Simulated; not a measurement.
## TiNbC2: the effect of exx share

TiNbC2:

```xyz
4
Lattice="1.5652 0.9037 5.0967 -1.5652 0.9037 5.0967 0.0000 -1.8074 5.0967" Properties=species:S:1:pos:R:3 pbc="T T T"
Nb    0.0000    0.0000    0.0000
Ti    0.0000    0.0000    7.6450
C     0.0000    0.0000    3.7853
C     0.0000    0.0000   11.5047
```

The cell comes from a database or a generator and needn't be the stable form of this composition.

Alike in all runs:

- Program: an electronic-structure code
- Task: single point
- Functional: r2SCAN0 form with a typed share of exact exchange
- Potentials or basis: built-in PAW
- Cutoff: 500 eV (not typed: the program's choice for these potentials)
- k mesh: 6 × 6 × 6
- Occupations: fermi-dirac, width 0.05 eV
- Spin: no spin polarisation

```tsv
exx share	functional	pressure (GPa)	largest force (eV/Å)
0	r2SCAN0 form with a typed share of exact exchange	-2.9	0.24
0.1	r2SCAN0 form with a typed share of exact exchange	-5.2	0.26
0.15	r2SCAN0 form with a typed share of exact exchange	-6.3	0.26
0.25	r2SCAN0	?	?
0.35	r2SCAN0 form with a typed share of exact exchange	-10.6	0.29
0.5	r2SCAN0 form with a typed share of exact exchange	-13.5	0.31
```

Task: What does the run with exx share 0.25 give?

Result: Pressure -8.5 GPa; largest force 0.27 eV/Å.

Worked out: A straight line through the other rows of the pressure, of slope -21.2 GPa per unit of exx share, gives -8.3 GPa, against the run's -8.5. A straight line through the other rows of the largest force, of slope 0.137 eV/Å per unit of exx share, gives 0.28 eV/Å, against the run's 0.27.

Caveats: all runs use coarse meshes; the PAW data sets come from PBE, with cores solved anew for the run's functional, which leaves a small shift of forces and pressure; the thresholds are loose for stress (some runs).

Time and hardware: 6 timed runs behind this (inputs of 4 atoms) needed 2.5 to 84 s of wall time each (median 74 s), on 2 threads of Arm Neoverse V2. Of these: r2SCAN0 single point, 84 s. Launch command: `dft run input.yaml --threads 2 --pin off --max-ram 5632MiB --backend cpu --events-out ev --progress --plain --runs-dir out`. The hosts were shared, and the program was a development build.
